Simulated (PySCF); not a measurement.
# TiCl₄: electronic structure in real space, part 3 of 3

Aim: take TiCl₄ and analyse its density (charges, bond critical points, surface potential), see where an electron leaves and enters and measure its response to a uniform field.

PySCF 2.14.0; Gaussian basis, gas phase. Earlier steps stand in the parts before.

## 5. Response to an electric field (wB97X/def2-tzvp)

Contents of input.py:

```python
import numpy as np
from pyscf import gto, scf, dft
from pyscf.scf import atom_ks, atom_hf
from scipy.linalg import block_diag

def solve(mol, dm0=None, hcore=None):
    mf = (dft.UKS if mol.spin else dft.RKS)(mol, xc='wb97x')
    mf.grids.level = 3
    mf = mf.density_fit(auxbasis='def2-universal-jkfit')
    mf.conv_tol, mf.max_cycle = 1e-8, 80
    if hcore is not None:
        mf.get_hcore = lambda *args: hcore
    mf.kernel(dm0)
    if not mf.converged:
        mf = mf.newton().run(mf.mo_coeff, mf.mo_occ, max_cycle=30)
    assert mf.converged, 'SCF not converged'
    return mf

mol = gto.M(atom='''
Cl     1.45568     0.92329     1.21882
Ti     0.00002     0.00001     0.00004
Cl    -1.45568    -0.92329     1.21883
Cl    -0.92334     1.45560    -1.21885
Cl     0.92333    -1.45561    -1.21885
''', basis='def2-tzvp', charge=0, spin=0, verbose=4)
field = np.array([0.004, 0.0, 0.0])  # atomic units
mol.set_common_orig(mol.atom_charges() @ mol.atom_coords() / mol.atom_charges().sum())
mf = solve(mol)
out = dict(dm0=mf.make_rdm1(), d0=mf.dip_moment(unit='AU'), e0=mf.e_tot)
for name, sign in (('p', 1), ('m', -1)):
    h = mf.get_hcore() + sign * np.einsum('x,xij->ij', field, mol.intor('int1e_r'))
    mi = solve(mol, mf.make_rdm1(), h)
    out.update({'dm' + name: mi.make_rdm1(), 'd' + name: mi.dip_moment(unit='AU'), 'e' + name: mi.e_tot})
# spherically averaged free atoms, for the promolecule
atm = atom_ks.get_atm_nrks(mol, xc='wb97x')
pro = block_diag(*[(atm[a[0]][2] * atm[a[0]][3]) @ atm[a[0]][2].T for a in mol._atom])
np.savez('result.npz', pro=pro, **out)
```

Run with:

```sh
$ OMP_NUM_THREADS=1 python input.py
```

Standard output:

```text
[ENV] PYSCF_TMPDIR <dir>
[ENV] PYSCF_MAX_MEMORY 2200
[INPUT] verbose = 4
[INPUT] num. atoms = 5
[INPUT] num. electrons = 90
[INPUT] charge = 0
[INPUT] spin (= nelec alpha-beta = 2S) = 0
[INPUT] symmetry False subgroup None
[INPUT] Mole.unit = angstrom
[INPUT] Symbol           X                Y                Z      unit          X                Y                Z       unit  Magmom
[INPUT]  1 Cl     1.455680000000   0.923290000000   1.218820000000 AA    2.750836525007   1.744765233550   2.303235995142 Bohr   0.0
[INPUT]  2 Ti     0.000020000000   0.000010000000   0.000040000000 AA    0.000037794522   0.000018897261   0.000075589045 Bohr   0.0
[INPUT]  3 Cl    -1.455680000000  -0.923290000000   1.218830000000 AA   -2.750836525007  -1.744765233550   2.303254892404 Bohr   0.0
[INPUT]  4 Cl    -0.923340000000   1.455600000000  -1.218850000000 AA   -1.744859719856   2.750685346917  -2.303292686926 Bohr   0.0
[INPUT]  5 Cl     0.923330000000  -1.455610000000  -1.218850000000 AA    1.744840822595  -2.750704244178  -2.303292686926 Bohr   0.0

nuclear repulsion = 641.146380683498
number of shells = 67
number of NR pGTOs = 344
number of NR cGTOs = 193
basis = def2-tzvp
ecp = {}

******** <class 'pyscf.df.df_jk.DFRKS'> ********
method = DFRKS
initial guess = minao
damping factor = 0
level_shift factor = 0
DIIS = <class 'pyscf.scf.diis.CDIIS'>
diis_start_cycle = 1
diis_space = 8
diis_damp = 0
SCF conv_tol = 1e-08
SCF conv_tol_grad = None
SCF max_cycles = 80
direct_scf = False
XC library pyscf.dft.libxc version 7.0.0
    S. Lehtola, C. Steigemann, M. J.T. Oliveira, and M. A.L. Marques.,  SoftwareX 7, 1–5 (2018)
XC functionals = wb97x
    J.-D. Chai and M. Head-Gordon.,  J. Chem. Phys. 128, 084106 (2008)
radial grids:
    Treutler-Ahlrichs [JCP 102, 346 (1995); DOI:10.1063/1.469408] (M4) radial grids

becke partition: Becke, JCP 88, 2547 (1988); DOI:10.1063/1.454033
pruning grids: <function nwchem_prune at 0x75599c663600>
grids dens level: 3
symmetrized grids: False
atomic radii adjust function: <function treutler_atomic_radii_adjust at 0x75599c663ba0>
small_rho_cutoff = 0
Set gradient conv threshold to 0.0001
Initial guess from minao.
tot grids = 96424
******** <class 'pyscf.df.df.DF'> ********
auxbasis = def2-universal-jkfit
******** <class 'pyscf.df.df.DF'> ********
auxbasis = auxmol.basis = def2-universal-jkfit
init E= -2690.82517106753
  HOMO = -0.447539981731132  LUMO = -0.0845828647656225  gap/eV = 9.87657
cycle= 1 E= -2690.29361116404  delta_E= 0.532  |g|= 0.987  |ddm|= 2.24
  HOMO = -0.440230994160241  LUMO = -0.350161671093724  gap/eV = 2.45091
cycle= 2 E= -2686.21751235507  delta_E= 4.08  |g|= 5.78  |ddm|= 2.35
  HOMO = -0.433361292430946  LUMO = -0.146041079331606  gap/eV = 7.81838
cycle= 3 E= -2690.47334442746  delta_E= -4.26  |g|= 0.715  |ddm|= 1.48
  HOMO = -0.439701460327388  LUMO = -0.0632000846084534  gap/eV = 10.24512
cycle= 4 E= -2690.56697098962  delta_E= -0.0936  |g|= 0.0828  |ddm|= 0.302
  HOMO = -0.440467507300434  LUMO = -0.0543856879372987  gap/eV = 10.50582
cycle= 5 E= -2690.56809126699  delta_E= -0.00112  |g|= 0.0266  |ddm|= 0.0467
  HOMO = -0.439890387298317  LUMO = -0.0497884702447244  gap/eV = 10.61521
cycle= 6 E= -2690.56827779172  delta_E= -0.000187  |g|= 0.00518  |ddm|= 0.0262
  HOMO = -0.440353220847663  LUMO = -0.050615957958671  gap/eV = 10.60529
cycle= 7 E= -2690.5682881355  delta_E= -1.03e-05  |g|= 0.00128  |ddm|= 0.00458
  HOMO = -0.440290714255327  LUMO = -0.0505166425802059  gap/eV = 10.60629
cycle= 8 E= -2690.56828973288  delta_E= -1.6e-06  |g|= 0.000486  |ddm|= 0.00238
  HOMO = -0.440307089168392  LUMO = -0.0504033636418928  gap/eV = 10.60982
cycle= 9 E= -2690.56829000471  delta_E= -2.72e-07  |g|= 0.000154  |ddm|= 0.00115
  HOMO = -0.440315612535837  LUMO = -0.0504212152334155  gap/eV = 10.60957
cycle= 10 E= -2690.5682900148  delta_E= -1.01e-08  |g|= 2.34e-05  |ddm|= 0.000244
  HOMO = -0.440313447179569  LUMO = -0.0504201592826094  gap/eV = 10.60954
cycle= 11 E= -2690.56829001508  delta_E= -2.77e-10  |g|= 5.06e-06  |ddm|= 5.25e-05
  HOMO = -0.440313718415168  LUMO = -0.0504191173978446  gap/eV = 10.60957
Extra cycle  E= -2690.56829001509  delta_E= -1.05e-11  |g|= 7.37e-06  |ddm|= 9.42e-06
converged SCF energy = -2690.56829001509
Dipole moment(X, Y, Z, A.U.):  0.00009,  0.00005,  0.00013

******** <class 'pyscf.df.df_jk.DFRKS'> ********
method = DFRKS
initial guess = minao
damping factor = 0
level_shift factor = 0
DIIS = <class 'pyscf.scf.diis.CDIIS'>
diis_start_cycle = 1
diis_space = 8
diis_damp = 0
SCF conv_tol = 1e-08
SCF conv_tol_grad = None
SCF max_cycles = 80
direct_scf = False
XC library pyscf.dft.libxc version 7.0.0
    S. Lehtola, C. Steigemann, M. J.T. Oliveira, and M. A.L. Marques.,  SoftwareX 7, 1–5 (2018)
XC functionals = wb97x
    J.-D. Chai and M. Head-Gordon.,  J. Chem. Phys. 128, 084106 (2008)
radial grids:
    Treutler-Ahlrichs [JCP 102, 346 (1995); DOI:10.1063/1.469408] (M4) radial grids

becke partition: Becke, JCP 88, 2547 (1988); DOI:10.1063/1.454033
pruning grids: <function nwchem_prune at 0x75599c663600>
grids dens level: 3
symmetrized grids: False
atomic radii adjust function: <function treutler_atomic_radii_adjust at 0x75599c663ba0>
small_rho_cutoff = 0
Overwritten attributes  get_hcore  of <class 'pyscf.df.df_jk.DFRKS'>
Set gradient conv threshold to 0.0001
tot grids = 96424
******** <class 'pyscf.df.df.DF'> ********
auxbasis = def2-universal-jkfit
******** <class 'pyscf.df.df.DF'> ********
auxbasis = auxmol.basis = def2-universal-jkfit
init E= -2690.56829038383
  HOMO = -0.434899143668897  LUMO = -0.0505905353973419  gap/eV = 10.45757
cycle= 1 E= -2690.56879480211  delta_E= -0.000504  |g|= 0.0241  |ddm|= 0.0752
  HOMO = -0.439299509650675  LUMO = -0.0500979177570899  gap/eV = 10.59071
cycle= 2 E= -2690.5688673233  delta_E= -7.25e-05  |g|= 0.0189  |ddm|= 0.0341
  HOMO = -0.437884230349552  LUMO = -0.0507413857468635  gap/eV = 10.53469
cycle= 3 E= -2690.56894131988  delta_E= -7.4e-05  |g|= 0.00288  |ddm|= 0.0139
  HOMO = -0.437932025324015  LUMO = -0.0501003998906166  gap/eV = 10.55344
cycle= 4 E= -2690.56894207537  delta_E= -7.55e-07  |g|= 0.00252  |ddm|= 0.00327
  HOMO = -0.437993879047882  LUMO = -0.0504887960140314  gap/eV = 10.54455
cycle= 5 E= -2690.56894343806  delta_E= -1.36e-06  |g|= 0.000599  |ddm|= 0.00201
  HOMO = -0.438015483827237  LUMO = -0.0504260303101271  gap/eV = 10.54685
cycle= 6 E= -2690.56894357336  delta_E= -1.35e-07  |g|= 7.27e-05  |ddm|= 0.00129
  HOMO = -0.438022479614034  LUMO = -0.0504263059886591  gap/eV = 10.54703
cycle= 7 E= -2690.56894357932  delta_E= -5.96e-09  |g|= 2.8e-05  |ddm|= 0.000174
  HOMO = -0.438022623613238  LUMO = -0.0504263630305983  gap/eV = 10.54703
Extra cycle  E= -2690.5689435803  delta_E= -9.81e-10  |g|= 1.47e-05  |ddm|= 5.68e-05
converged SCF energy = -2690.5689435803
Dipole moment(X, Y, Z, A.U.):  0.32667,  0.00006,  0.00064

******** <class 'pyscf.df.df_jk.DFRKS'> ********
method = DFRKS
initial guess = minao
damping factor = 0
level_shift factor = 0
DIIS = <class 'pyscf.scf.diis.CDIIS'>
diis_start_cycle = 1
diis_space = 8
diis_damp = 0
SCF conv_tol = 1e-08
SCF conv_tol_grad = None
SCF max_cycles = 80
direct_scf = False
XC library pyscf.dft.libxc version 7.0.0
    S. Lehtola, C. Steigemann, M. J.T. Oliveira, and M. A.L. Marques.,  SoftwareX 7, 1–5 (2018)
XC functionals = wb97x
    J.-D. Chai and M. Head-Gordon.,  J. Chem. Phys. 128, 084106 (2008)
radial grids:
    Treutler-Ahlrichs [JCP 102, 346 (1995); DOI:10.1063/1.469408] (M4) radial grids

becke partition: Becke, JCP 88, 2547 (1988); DOI:10.1063/1.454033
pruning grids: <function nwchem_prune at 0x75599c663600>
grids dens level: 3
symmetrized grids: False
atomic radii adjust function: <function treutler_atomic_radii_adjust at 0x75599c663ba0>
small_rho_cutoff = 0
Set gradient conv threshold to 0.0001
tot grids = 96424
******** <class 'pyscf.df.df.DF'> ********
auxbasis = def2-universal-jkfit
******** <class 'pyscf.df.df.DF'> ********
auxbasis = auxmol.basis = def2-universal-jkfit
init E= -2690.56828964634
  HOMO = -0.434895370311373  LUMO = -0.0505906032663238  gap/eV = 10.45747
cycle= 1 E= -2690.56879405938  delta_E= -0.000504  |g|= 0.0241  |ddm|= 0.0752
  HOMO = -0.439296440581621  LUMO = -0.0500975644834967  gap/eV = 10.59064
cycle= 2 E= -2690.56886657537  delta_E= -7.25e-05  |g|= 0.0189  |ddm|= 0.0341
  HOMO = -0.437880902757471  LUMO = -0.0507415030270574  gap/eV = 10.53460
cycle= 3 E= -2690.56894056702  delta_E= -7.4e-05  |g|= 0.00288  |ddm|= 0.0139
  HOMO = -0.437928672264295  LUMO = -0.0501002400858367  gap/eV = 10.55335
cycle= 4 E= -2690.56894132346  delta_E= -7.56e-07  |g|= 0.00252  |ddm|= 0.00327
  HOMO = -0.437990562675789  LUMO = -0.0504886638366691  gap/eV = 10.54446
cycle= 5 E= -2690.56894268676  delta_E= -1.36e-06  |g|= 0.000599  |ddm|= 0.00201
  HOMO = -0.438012172809513  LUMO = -0.0504259361615148  gap/eV = 10.54676
cycle= 6 E= -2690.56894282202  delta_E= -1.35e-07  |g|= 7.27e-05  |ddm|= 0.00129
  HOMO = -0.438019170199744  LUMO = -0.050426211410199  gap/eV = 10.54694
cycle= 7 E= -2690.56894282798  delta_E= -5.96e-09  |g|= 2.8e-05  |ddm|= 0.000174
  HOMO = -0.438019313741494  LUMO = -0.0504262685610128  gap/eV = 10.54694
Extra cycle  E= -2690.56894282897  delta_E= -9.9e-10  |g|= 1.47e-05  |ddm|= 5.68e-05
converged SCF energy = -2690.56894282897
Dipole moment(X, Y, Z, A.U.): -0.32649,  0.00005,  0.00064
Spherically averaged atomic KS for {'Ti', 'Cl'}

******** <class 'pyscf.scf.atom_ks.AtomSphAverageRKS'> ********
method = AtomSphAverageRKS
initial guess = vsap
damping factor = 0
level_shift factor = 0
diis_start_cycle = 1
diis_space = 12
SCF conv_tol = 1e-09
SCF conv_tol_grad = None
SCF max_cycles = 50
direct_scf = True
direct_scf_tol = 1e-13
XC library pyscf.dft.libxc version 7.0.0
    S. Lehtola, C. Steigemann, M. J.T. Oliveira, and M. A.L. Marques.,  SoftwareX 7, 1–5 (2018)
XC functionals = wb97x
    J.-D. Chai and M. Head-Gordon.,  J. Chem. Phys. 128, 084106 (2008)
radial grids:
    Treutler-Ahlrichs [JCP 102, 346 (1995); DOI:10.1063/1.469408] (M4) radial grids

becke partition: Becke, JCP 88, 2547 (1988); DOI:10.1063/1.454033
pruning grids: <function nwchem_prune at 0x75599c663600>
grids dens level: 3
symmetrized grids: False
atomic radii adjust function: <function treutler_atomic_radii_adjust at 0x75599c663ba0>
User specified grid scheme (100, 434)
small_rho_cutoff = 0
Set gradient conv threshold to 3.16228e-05
tot grids = 23744
init E= 181.137585877059
cycle= 1 E= 181.134311853538  delta_E= -0.00327  |g|=    0  |ddm|= 0.0856
cycle= 2 E= 181.134162553923  delta_E= -0.000149  |g|=    0  |ddm|= 0.0334
cycle= 3 E= 181.134136985124  delta_E= -2.56e-05  |g|=    0  |ddm|= 0.0135
cycle= 4 E= 181.134131661596  delta_E= -5.32e-06  |g|=    0  |ddm|= 0.00727
cycle= 5 E= 181.134130513384  delta_E= -1.15e-06  |g|=    0  |ddm|= 0.00327
cycle= 6 E= 181.134130264226  delta_E= -2.49e-07  |g|=    0  |ddm|= 0.00157
cycle= 7 E= 181.134130210101  delta_E= -5.41e-08  |g|=    0  |ddm|= 0.000728
cycle= 8 E= 181.13413019834  delta_E= -1.18e-08  |g|=    0  |ddm|= 0.000341
cycle= 9 E= 181.134130195785  delta_E= -2.56e-09  |g|=    0  |ddm|= 0.000159
cycle= 10 E= 181.134130195096  delta_E= -6.89e-10  |g|=    0  |ddm|= 4.2e-05
Extra cycle  E= 181.13413019508  delta_E= -1.58e-11  |g|=    0  |ddm|= 1.26e-05
Atomic HF for atom  Cl  converged. SCF energy = 181.13413019508

******** <class 'pyscf.scf.atom_ks.AtomSphAverageRKS'> ********
method = AtomSphAverageRKS
initial guess = vsap
damping factor = 0
level_shift factor = 0
diis_start_cycle = 1
diis_space = 12
SCF conv_tol = 1e-09
SCF conv_tol_grad = None
SCF max_cycles = 50
direct_scf = True
direct_scf_tol = 1e-13
XC library pyscf.dft.libxc version 7.0.0
    S. Lehtola, C. Steigemann, M. J.T. Oliveira, and M. A.L. Marques.,  SoftwareX 7, 1–5 (2018)
XC functionals = wb97x
    J.-D. Chai and M. Head-Gordon.,  J. Chem. Phys. 128, 084106 (2008)
radial grids:
    Treutler-Ahlrichs [JCP 102, 346 (1995); DOI:10.1063/1.469408] (M4) radial grids

becke partition: Becke, JCP 88, 2547 (1988); DOI:10.1063/1.454033
pruning grids: <function nwchem_prune at 0x75599c663600>
grids dens level: 3
symmetrized grids: False
atomic radii adjust function: <function treutler_atomic_radii_adjust at 0x75599c663ba0>
User specified grid scheme (100, 434)
small_rho_cutoff = 0
Set gradient conv threshold to 3.16228e-05
tot grids = 23144
init E= -207.877832163397
cycle= 1 E= -207.883707641187  delta_E= -0.00588  |g|=    0  |ddm|= 0.691
cycle= 2 E= -207.88203640833  delta_E= 0.00167  |g|=    0  |ddm|= 0.254
cycle= 3 E= -207.89224575351  delta_E= -0.0102  |g|=    0  |ddm|= 0.168
cycle= 4 E= -207.892271658064  delta_E= -2.59e-05  |g|=    0  |ddm|= 0.0427
cycle= 5 E= -207.892274948804  delta_E= -3.29e-06  |g|=    0  |ddm|= 0.0137
cycle= 6 E= -207.89227770341  delta_E= -2.75e-06  |g|=    0  |ddm|= 0.00828
cycle= 7 E= -207.892278885744  delta_E= -1.18e-06  |g|=    0  |ddm|= 0.00267
cycle= 8 E= -207.89227905487  delta_E= -1.69e-07  |g|=    0  |ddm|= 0.00248
cycle= 9 E= -207.89227921219  delta_E= -1.57e-07  |g|=    0  |ddm|= 0.000693
cycle= 10 E= -207.892279212142  delta_E= 4.75e-11  |g|=    0  |ddm|= 0.000604
Extra cycle  E= -207.892279210323  delta_E= 1.82e-09  |g|=    0  |ddm|= 0.000332
Atomic HF for atom  Ti  converged. SCF energy = -207.892279210323
```

Run time: 62 s. Hardware: 1 thread of Intel Xeon Platinum 8259CL at 2.50GHz (Skylake/Cascade Lake), shared host; peak memory 1.1 GiB.

## 6. Summary of results

What follows sums up all 3 parts.

| quantity | value |
| --- | --- |
| dipole moment (wB97X/def2-tzvp) | 0.00 D |
| HOMO, LUMO (wB97X/def2-tzvp) | -11.98, -1.37 eV |
| polarisability along the field (wB97X/def2-tzvp) | 81.7 bohr³ |

What this shows: At wB97X/def2-tzvp: The highest Hirshfeld charge is on Ti2 (+0.45 e), the lowest on Cl1, Cl3, Cl4 and Cl5 (−0.11 e). All values hold at the given geometry, in the gas phase.
